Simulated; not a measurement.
# LaIrSi3 (LaSi3Ir-type): exact exchange against the cheap answer, part 3 of 4

Aim: see how the gap and pressure of LaIrSi3 (LaSi3Ir-type) move with the amount and range of exact exchange, and what each run costs.

DFT at several levels, plane waves, PAW. Earlier steps stand in the parts before.

**4. HSE06 form (fraction 0.2)**

The input, input.yaml:

```yaml
crystal:
  lattice:
    - [-2.1365299758, 2.1365299758, 4.9263703542]
    - [2.1365299758, -2.1365299758, 4.9263703542]
    - [2.1365299758, 2.1365299758, -4.9263703542]
  atoms:
    - { symbol: La, position: [-0.0010556108, -0.0010556108, 0.0] }
    - { symbol: Si, position: [0.7627625296, 0.2627625296, 0.5] }
    - { symbol: Si, position: [0.2627625296, 0.7627625296, 0.5] }
    - { symbol: Si, position: [0.4115155587, 0.4115155587, 0.0] }
    - { symbol: Ir, position: [0.6535149928, 0.6535149928, 0.0] }
basis:
  ecutwfc: 420
  ecutrho_ratio: 4
kpoints:
  mp_grid: { grid: [6, 6, 6] }
hamiltonian:
  xc: { preset: hse06, exx: { coeff: 0.2, omega: 0.20787 } }
scf:
  occupations: { method: gaussian, width: 0.05 }
  n_extra_bands: 13
output:
  forces: true
  stress: true
  eigenvalues: true
  populations: true
  hubbard: { sites: [{ species: La, l: f }] }
  dos: { projected: true, de: 0.02 }
  write_density: true
  write_potential: true
  elf: true
  volumetric_format: npy
```

On the command line:

```sh
$ dft run input.yaml --threads 8 --pin off --max-ram 12288MiB --backend cpu --events-out ev --progress --plain --runs-dir out
```

Log:

```text
Warning: output.stress: scf.convergence.dr2_threshold = 1e-7 eV (the SCF's general default) is looser than the 5e-10 eV advised for a printed stress (1e-10 eV for each atom of the cell: 5). What an SCF threshold leaves in a stress goes as its square root, and in the free energy as the threshold itself, and one threshold admits the most on a small cell: of the crystals measured, under no hybrid functional and no lock of the moments, on runs that ended without the residual-converged pass, on stresses that held no estimate of that error, the worst erred by over 100 MPa in a component at 1e-7 eV an atom and by under 5 at 1e-10. Set scf.convergence.dr2_threshold to 5e-10 eV or tighter. The threshold is an SCF's pass mark: one that does not reach it within its budget of iterations ends unconverged, or closes short of it on a stop that the run arms, and scf.convergence.dr2_threshold's page says what that costs each kind of run
Warning: output.stress: scf.exx.energy_threshold = 1e-6 eV is looser than the 5e-8 eV advised for a stress under a hybrid functional (1e-8 eV for each atom of the cell: 5). Every SCF of the exchange loop can meet its threshold on dr2 while the loop round them stops early: no threshold on dr2 bounds what that leaves in the stress. Set scf.exx.energy_threshold to 5e-8 eV or tighter. The threshold is the loop's pass mark: a loop that does not reach it within its budget of cycles ends unconverged, and scf.exx.energy_threshold's page has the law
Warning: RAYON_NUM_THREADS=8 ignored (pool sized by the plan → 8); use --threads N
La: projections on atomic orbitals take those of the free atom [Kr 4d10] 4f0 5s2 5p6 5d1 6s2, of charge +0.00 (hamiltonian.pseudopotentials.projection_atoms); the dataset's partial waves leave at most 1.9e-5 of an orbital's norm unspanned inside its sphere
scf.n_extra_bands = 13 over 20 filled bands (N_el = 40.0): the run solves 33 bands
Engine: dft, aarch64-unknown-linux-gnu
Pseudopotentials: kind: paw
Pseudopotential: La, paw, valence charge 11, recommended cutoff 420 eV (normal), La.paw
Pseudopotential: Si, paw, valence charge 4, recommended cutoff 420 eV (normal), Si.paw
Pseudopotential: Ir, paw, valence charge 17, recommended cutoff 420 eV (normal), Ir.paw
Functional definition: unnamed
  parameter a_1 = 0.2
  parameter omega_1 = 0.20787/angstrom
  exchange = pbe_x + (-a_1)*pbe_x_sr(omega_1) + a_1*exact_x_sr(omega_1)
  correlation = pbe_c
Crystal: 5 atoms, lattice volume = 89.951 Å³
Basis set: ecut = 420 eV, 1753 PW (Γ), exchange–correlation on 80×80×80 points (8 copies of the dense FFT grid, shifted against one another)
Bands: 33, of which v1, the nominal top of the filled ones, is band 20 counted from 1 (19 counted from 0)
Symmetry: 8 space group operations
Space group: I4mm (ITA 107), of the structure as read, at distance tolerance 4.5e-5 Å
k-points: 30 of 216 (time reversal used)
Non-local potential: La, projectors of the file, l = 0: 3, l = 1: 2, l = 2: 2, l = 3: 3
Non-local potential: Si, projectors of the file, l = 0: 2, l = 1: 2, l = 2: 2
Non-local potential: Ir, projectors of the file, l = 0: 3, l = 1: 2, l = 2: 2, l = 3: 1
PAW form: soft (Blöchl's): semilocal exchange-correlation on the pseudo side does not see the compensation charge
PAW frozen core: La, regenerated for the run's functional, and the local potential with it (the file was generated under x = pbe(κ = 0.804, μ = 0.2195149727645171), c = pbe(β = 0.06672455060314922))
PAW frozen core: Si, regenerated for the run's functional, and the local potential with it (the file was generated under x = pbe(κ = 0.804, μ = 0.2195149727645171), c = pbe(β = 0.06672455060314922))
PAW frozen core: Ir, regenerated for the run's functional, and the local potential with it (the file was generated under x = pbe(κ = 0.804, μ = 0.2195149727645171), c = pbe(β = 0.06672455060314922))
PAW one-centre angular grid: La, 590 points (default); XC on 64 Gauss nodes
PAW one-centre angular grid: Si, 110 points (default); XC on 64 Gauss nodes
PAW one-centre angular grid: Ir, 590 points (default); XC on 64 Gauss nodes
Initial density: superposition of atomic densities (neutral atoms: chi_scale 0, normalization atom), corrected by the library's trained network
Initial wavefunctions: pseudopotential atomic-orbital guess
Functional: x = pbe(κ = 0.804, μ = 0.2195149727645171), c = pbe(β = 0.06672455060314922), warm-up for x = pbe(κ = 0.804, μ = 0.2195149727645171) + 0.2 (exact − pbe) at short range (hse, ω = 0.20787 Å⁻¹), c = pbe(β = 0.06672455060314922)
SCF iter   1: F=—  HF=-20097.067640 eV  |F-HF|=—  |Δ(HF+E_count)|=         —  Δρ=4.14e-3  dr2=1.64e-2  ethr=1.77e-3  ⟨swp⟩=5.8  Hψ=4470  notcnv=0
preconditioner: auto → Kerker (q_TF=auto, 2.384 Å⁻¹)  [metal: Δε(μ)=0.043 eV  Ē_g=9.449 eV  σ=0.050 eV  W_gap=0.42  n_scr=14 (ndim 8)  ℏωp=21.4 eV  f_vac=0.000  D(μ)=2.48/eV (n_scr^D=14)]
SCF iter   2: F=—  HF=-20097.067808 eV  |F-HF|=—  |Δ(HF+E_count)|=   1.68e-4  Δρ=2.30e-3  dr2=5.59e-3  ethr=4.11e-5  ⟨swp⟩=4.8  Hψ=2552  notcnv=0  defer=7
iter 3 solved again at ethr=4.82e-7 eV; its pass at ethr=1.40e-5 eV (dr2=1.93e-4 eV) is discarded
SCF iter   3: F=—  HF=-20097.067439 eV  |F-HF|=—  |Δ(HF+E_count)|=   3.69e-4  Δρ=3.61e-4  dr2=1.98e-4  ethr=4.82e-7  ⟨swp⟩=4.5  Hψ=3889  notcnv=0  defer=2
SCF iter   4: F=—  HF=-20097.067412 eV  |F-HF|=—  |Δ(HF+E_count)|=   2.73e-5  Δρ=1.26e-4  dr2=2.03e-5  ethr=4.82e-7  ⟨swp⟩=3.2  Hψ=1856  notcnv=0
SCF iter   5: F=—  HF=-20097.067410 eV  |F-HF|=—  |Δ(HF+E_count)|=   2.18e-6  Δρ=3.24e-5  dr2=1.40e-6  ethr=5.08e-8  ⟨swp⟩=3.1  Hψ=1820  notcnv=0
SCF iter   6: F=—  HF=-20097.067410 eV  |F-HF|=—  |Δ(HF+E_count)|=   2.13e-7  Δρ=1.18e-5  dr2=1.87e-7  ethr=3.49e-9  ⟨swp⟩=4.1  Hψ=2196  notcnv=0
SCF iter   7: F=—  HF=-20097.067410 eV  |F-HF|=—  |Δ(HF+E_count)|=   2.29e-8  Δρ=1.73e-6  dr2=4.42e-9  ethr=4.68e-10  ⟨swp⟩=3.0  Hψ=1763  notcnv=0
SCF iter   8: F=-20097.067410 eV  HF=-20097.067410 eV  |F-HF|=3.82e-10  |Δ(HF+E_count)|=   1.40e-9  Δρ=6.52e-7  dr2=5.48e-10  ethr=1.11e-11  ⟨swp⟩=4.4  Hψ=2426  notcnv=0
SCF 1 converged in 8 iterations: F = -20097.067410 eV  dr2 = 5.48e-10
Initial density: handed on by an earlier stage of this run
Initial wavefunctions: those handed on with the density
Functional: x = pbe(κ = 0.804, μ = 0.2195149727645171) + 0.2 (exact − pbe) at short range (hse, ω = 0.20787 Å⁻¹), c = pbe(β = 0.06672455060314922)
Exchange kernel: α = 0.2000, screened, ω = 0.2079 Å⁻¹, Wigner–Seitz truncation, v(0) = 1046.8940 eV·Å³, q-mesh 6×6×6, nearest image of the exchange supercell L = 25.64 Å, pair-density grid 24×24×24, without the augmentation charges, whose exchange is taken in its separable form by FFT convolution over the k-point mesh (sized by the pseudopotential files, 32×32×24 at the most), smooth part of the exact exchange by density-matrix convolution
Frozen-core exchange: fock
iter 1 solved again at ethr=4.70e-4 eV; its pass at ethr=1.00e-1 eV (dr2=1.88e-1 eV) is discarded
[... 1 line left out ...]
preconditioner: auto → Kerker (q_TF=auto, 2.384 Å⁻¹)  [metal: Δε(μ)=0.032 eV  Ē_g=11.415 eV  σ=0.050 eV  W_gap=0.34  n_scr=14 (ndim 8)  ℏωp=21.4 eV  f_vac=0.000  D(μ)=2.43/eV (n_scr^D=14)]
[... 4 lines left out ...]
SCF iter   6: F=—  HF=-20103.440675 eV  |F-HF|=—  |Δ(HF+E_count)|=   1.02e-4  Δρ=7.06e-5  dr2=1.65e-5  ethr=4.23e-7  ⟨swp⟩=3.4  Hψ=1871  notcnv=0
SCF iter   7: F=—  HF=-20103.440774 eV  |F-HF|=—  |Δ(HF+E_count)|=   9.93e-5  Δρ=7.85e-5  dr2=4.16e-6  ethr=1.11e-8  ⟨swp⟩=4.7  Hψ=3412  notcnv=0
SCF iter   8: F=-20103.440773 eV  HF=-20103.440773 eV  |F-HF|=5.26e-8  |Δ(HF+E_count)|=   1.41e-6  Δρ=8.79e-6  dr2=4.40e-7  ethr=9.55e-9  ⟨swp⟩=2.1  Hψ=1598  notcnv=0
SCF 2 stopped early in 8 iterations: F = -20103.440773 eV  dr2 = 4.40e-7
  Residual-converged pass: ⟨swp⟩=4.0  Hψ=2601  notcnv=0  max |occ|·‖R‖ = 6.4e-6 eV (tolerance 6.7e-6 eV)  dr2=4.26e-7  dr2_onsite=2.85e-9  max |Δocc| = 1.1e-8
hybrid outer 1: dexx = +7.104e-3 eV, tail = 1.13e-5 eV
Exchange kernel: α = 0.2000, screened, ω = 0.2079 Å⁻¹, Wigner–Seitz truncation, v(0) = 1046.8940 eV·Å³, q-mesh 6×6×6, nearest image of the exchange supercell L = 25.64 Å, pair-density grid 24×24×24, without the augmentation charges, whose exchange is taken in its separable form by FFT convolution over the k-point mesh (sized by the pseudopotential files, 32×32×24 at the most), smooth part of the exact exchange by density-matrix convolution
Frozen-core exchange: fock
SCF iter   1: F=—  HF=-20103.440605 eV  |F-HF|=—  |Δ(HF+E_count)|=         —  Δρ=3.74e-5  dr2=2.31e-6  ethr=1.41e-7  ⟨swp⟩=6.3  Hψ=2969  notcnv=0
preconditioner: auto → Kerker (q_TF=auto, 2.384 Å⁻¹)  [metal: Δε(μ)=0.043 eV  Ē_g=11.154 eV  σ=0.050 eV  W_gap=0.45  n_scr=14 (ndim 8)  ℏωp=21.4 eV  f_vac=0.000  D(μ)=2.69/eV (n_scr^D=14)]
SCF iter   2: F=—  HF=-20103.440605 eV  |F-HF|=—  |Δ(HF+E_count)|=   4.71e-7  Δρ=1.78e-5  dr2=4.26e-7  ethr=5.24e-9  ⟨swp⟩=2.9  Hψ=1663  notcnv=0
SCF iter   3: F=—  HF=-20103.440605 eV  |F-HF|=—  |Δ(HF+E_count)|=   2.58e-7  Δρ=5.67e-6  dr2=6.24e-8  ethr=8.95e-10  ⟨swp⟩=4.4  Hψ=2312  notcnv=0
SCF iter   4: F=—  HF=-20103.440605 eV  |F-HF|=—  |Δ(HF+E_count)|=   1.16e-8  Δρ=2.17e-6  dr2=8.30e-9  ethr=1.14e-10  ⟨swp⟩=3.4  Hψ=1936  notcnv=0  defer=1
SCF iter   5: F=—  HF=-20103.440605 eV  |F-HF|=—  |Δ(HF+E_count)|=   2.01e-8  Δρ=1.43e-6  dr2=3.16e-9  ethr=1.26e-11  ⟨swp⟩=5.1  Hψ=2976  notcnv=0  defer=3
SCF iter   6: F=—  HF=-20103.440605 eV  |F-HF|=—  |Δ(HF+E_count)|=  8.69e-10  Δρ=3.94e-7  dr2=3.95e-10  ethr=7.10e-12  ⟨swp⟩=3.0  Hψ=1665  notcnv=0
SCF iter   7: F=-20103.440605 eV  HF=-20103.440605 eV  |F-HF|=7.28e-11  |Δ(HF+E_count)|=  9.57e-10  Δρ=3.03e-7  dr2=1.07e-10  ethr=1.26e-12 (applied; sched 1.00e-12)  ⟨swp⟩=3.7  Hψ=1915  notcnv=0
SCF 3 converged in 7 iterations: F = -20103.440605 eV  dr2 = 1.07e-10
  Residual-converged pass: ⟨swp⟩=3.1  Hψ=2158  notcnv=0  max |occ|·‖R‖ = 2.7e-7 eV (tolerance 2.7e-7 eV)  dr2=1.07e-10  dr2_onsite=1.61e-12  max |Δocc| = 3.5e-12
hybrid outer 2: dexx = +4.935e-7 eV, tail = 3.41e-9 eV, Δε = 1.39e-3 eV (about 2.69e-5 eV left of the loop's levels), ΔF = 3.27e-3 eV/Å (tail 3.24e-4)
hybrid SCF converged: 2 outer / 15 inner (+8 warm-up), last move |dexx| = 4.93e-7 eV, tail = 3.41e-9 eV
Stability not checked: this state was not tested for a lower state beside it, because the functional holds exact exchange (a hybrid, or Hartree-Fock), whose exchange loop this test does not read (fock_operator; see scf.lower_state_search)
Free energy (F): -20103.440605 eV
Frozen-core exchange: fock
Harris-Foulkes:  -20103.440605 eV  (|F-HF|=7.28e-11)
Internal energy: -20103.437242 eV  (E = F + TS)
E sigma→0 (E₀):  -20103.438924 eV
Entropy (-TS):   -0.003363 eV (-0.673 meV/atom)
Fermi energy:    13.595120 eV
--- Per-component energies (eV) ---
  E_band       = -255.126819
  E_kinetic    = 942.743708
  E_local      = -2490.060549  (includes V_loc(G=0)·N_el)
  E_nonlocal   = 241.525818
  E_hartree    = 999.048296
  E_xc         = -487.707666
  E_vxc        = -499.538863  (∫ρ·V_xc dr)
  E_exx        = -76.982840  (= α·E_x^exact, valence–valence)
  E_paw        = -16195.693997  (= ΣΔE_a)
  E_vpaw       = -293.928047  (= ΣTr[D̂ρ^β])
  E_aug_tail   = 0.000092  (compensation charges beyond the density's cutoff)
  E_ewald      = -3034.270917
  E_core_change = -2.039189  (= ΣΔE_core)
  E_smearing   = -0.003363  (= −TS)
  E_closure    = 0.000000  (closes the sum)
  Σ components = -20103.440605   (vs F -20103.440605, Δ=0.00e0)
--- Forces (eV/Å), atoms counted from 1 ---
  atom   1  La    -0.00000000     0.00000000     0.00369451
  atom   2  Si    -0.00000000    -0.00000000    -0.17659181
  atom   3  Si    -0.00000000     0.00000000    -0.17659181
  atom   4  Si     0.00000000    -0.00000000     0.26867528
  atom   5  Ir     0.00000000     0.00000000     0.08075678
  max |Σ_I F_I| component: 5.71e-5 eV/Å
--- Stress (GPa, compression-positive) ---
       -0.392732       0.000000      -0.000000
        0.000000      -0.392732      -0.000000
       -0.000000       0.000000      -0.402621
  P = ⅓ Tr σ = -0.3960 GPa (-3.960 kbar)
--- Band table (eV; the first three rows and the last of 30) ---
  k-point 0: bands = ["-82.0631", "-37.9391", "-37.9391", "-37.9201", "-21.0976", "-4.2074", "-3.9129", "-3.9129", "0.4098", "5.9976", "6.0590", "7.6445", "7.6445", "8.8486", "9.7395", "9.8413", "10.3386", "11.5894", "11.5894", "13.6210", "13.6210", "14.8379", "15.8488", "16.4271", "17.1219", "17.1219", "17.6298", "17.7298", "17.7990", "18.0062", "18.0062", "18.4445", "18.4445"]
  k-point 1: bands = ["-82.0631", "-37.9393", "-37.9391", "-37.9200", "-21.0875", "-4.1870", "-4.0475", "-3.9972", "1.0000", "5.2670", "5.8968", "7.2375", "8.0086", "9.2251", "9.5358", "10.1295", "10.5196", "11.4286", "11.9098", "12.3306", "13.3342", "15.2490", "16.4976", "16.7772", "16.9109", "16.9758", "17.6308", "17.7494", "17.7771", "17.9695", "18.0478", "18.3250", "18.3711"]
  k-point 2: bands = ["-82.0631", "-37.9395", "-37.9392", "-37.9196", "-21.0681", "-4.2394", "-4.1598", "-4.1195", "2.3143", "4.3431", "5.3753", "6.9923", "8.3950", "8.8044", "9.0729", "9.8956", "10.8130", "11.1695", "11.2444", "11.6575", "15.6115", "16.1555", "16.5784", "16.7725", "17.3284", "17.3390", "17.4568", "17.6141", "17.9362", "17.9929", "18.0613", "18.3815", "18.5225"]
  k-point 29: bands = ["-82.0631", "-37.9394", "-37.9394", "-37.9214", "-21.0946", "-4.4371", "-3.9214", "-3.9214", "1.5631", "4.2852", "5.7375", "8.0868", "8.0868", "8.1427", "9.9288", "10.6085", "10.6085", "10.9442", "13.0739", "14.4083", "14.4083", "15.2872", "15.4592", "15.9693", "16.9072", "17.0966", "17.1657", "17.1657", "17.2652", "17.2652", "17.8258", "17.8709", "18.0546"]
--- Löwdin populations: 5 sites ---
  site symbol       q [e]
     0     La     10.8703
     1     Si      3.9849
     2     Si      3.9849
     3     Si      4.0975
     4     Ir     16.6996
  spilling = 0.009071 (of n_electrons = 40.000000)
--- Occupation matrices: 1 shell (Löwdin-built; ε = 2.00e-2, provisional) ---
  La0 f_4F: site group C4v (4mm)
  La0 f_4F -      Tr n = 0.0999  λ = 0.008 0.008 0.015 0.015 0.017 0.018 0.019  [7× z3 0.14 E(0.57)]
  Tr n, λ and their labels are of the run-group-symmetrised matrices; stabiliser: 16 of 16 elements of G0×{1,Θ} (closed), max defect 8.6e-17 at τ = 4.2e-3
```

Wall time 40 s (8 threads of Arm Neoverse V2, shared host); peak memory 4.1 GiB.

Read off: volume 17.990 Å³/atom, pressure -0.40 GPa, metallic.

States per cell in windows of 1 eV (zero at the Fermi level), total and by projection:

```
from  to  total  Si 3p  Ir 5d  La 4f  La 5d
  -7  -6   0.70   0.37   0.17   0.00   0.04
  -6  -5   3.59   1.50   1.59   0.01   0.19
  -5  -4   3.42   1.07   1.87   0.01   0.18
  -4  -3   3.66   0.94   2.06   0.02   0.32
  -3  -2   2.93   1.18   1.01   0.03   0.40
  -2  -1   2.37   0.96   0.56   0.04   0.49
  -1   0   1.34   0.57   0.26   0.05   0.23
   0   1   1.39   0.54   0.21   0.08   0.30
   1   2   1.61   0.45   0.15   0.14   0.51
   2   3   3.33   0.65   0.30   0.58   1.20
   3   4   8.02   1.02   0.36   4.53   1.14
```

Below -7 eV the file holds 3.9 more states, down to its end at -10 eV.

The projection uses the shells of the potentials' files: it has no valence p orbitals on Ir, so such weight is missing from the shares.

The maps below are laid out on this run's own conventional cell (a, b, c = 4.273, 4.273, 9.853 Å).

Density in a lattice plane of the grid's cell (edges 4.27 and 9.85 Å, at 0.000 of the third edge), which holds La and Si and Ir.

Values in e/Å³, 12 rows by 6 columns:
```
1.31 0.61 0.15 0.17 0.15 0.61
0.19 0.18 0.31 0.39 0.31 0.18
1.12 0.55 0.47 0.06 0.47 0.55
8.89 2.99 0.43 0.34 0.43 2.99
3.49 0.87 0.17 0.10 0.17 0.87
0.57 0.35 0.12 0.06 0.12 0.35
0.04 0.36 0.22 0.17 0.22 0.36
0.35 0.37 0.40 0.39 0.40 0.37
0.12 0.16 0.30 0.06 0.30 0.16
0.08 0.10 0.22 0.34 0.22 0.10
1.29 0.56 0.11 0.10 0.11 0.56
1.31 1.50 0.15 0.06 0.15 1.50
```
Columns run along the first of these edges and rows up along the second, over one cell in 6 and 12 even steps from the bottom left corner. Atoms in the plane (fractional): La at (0.00, 1.00), Si at (0.50, 0.76), Si at (0.50, 0.26), Si at (0.00, 0.41), Ir at (0.00, 0.65).

ELF in the same plane.

Ten even steps from '0' (0.02) to '9' (0.83):
```
5992131299
9732686237
2125898521
4467434764
4358454853
8748858847
3745777547
8733434337
4444212444
9975101579
4586434685
6388888883
4799999997
7778535877
3345252543
0136656631
1014777410
9820232028
6981010189
0493000394
```
Columns run along the first of these edges and rows up along the second, over one cell in 10 and 20 even steps from the bottom left corner. Atoms in the plane (fractional): La at (0.00, 1.00), Si at (0.50, 0.76), Si at (0.50, 0.26), Si at (0.00, 0.41), Ir at (0.00, 0.65).

Both are smooth fields of the valence electrons: close to the nuclei they are not physical.

Maxima of ELF outside the ion cores: 0.83 on the Si–Si line, 1.0 Å from Si; 0.79 on the Si–Ir line, 0.8 Å from Si.

[end of part 3 of 4]
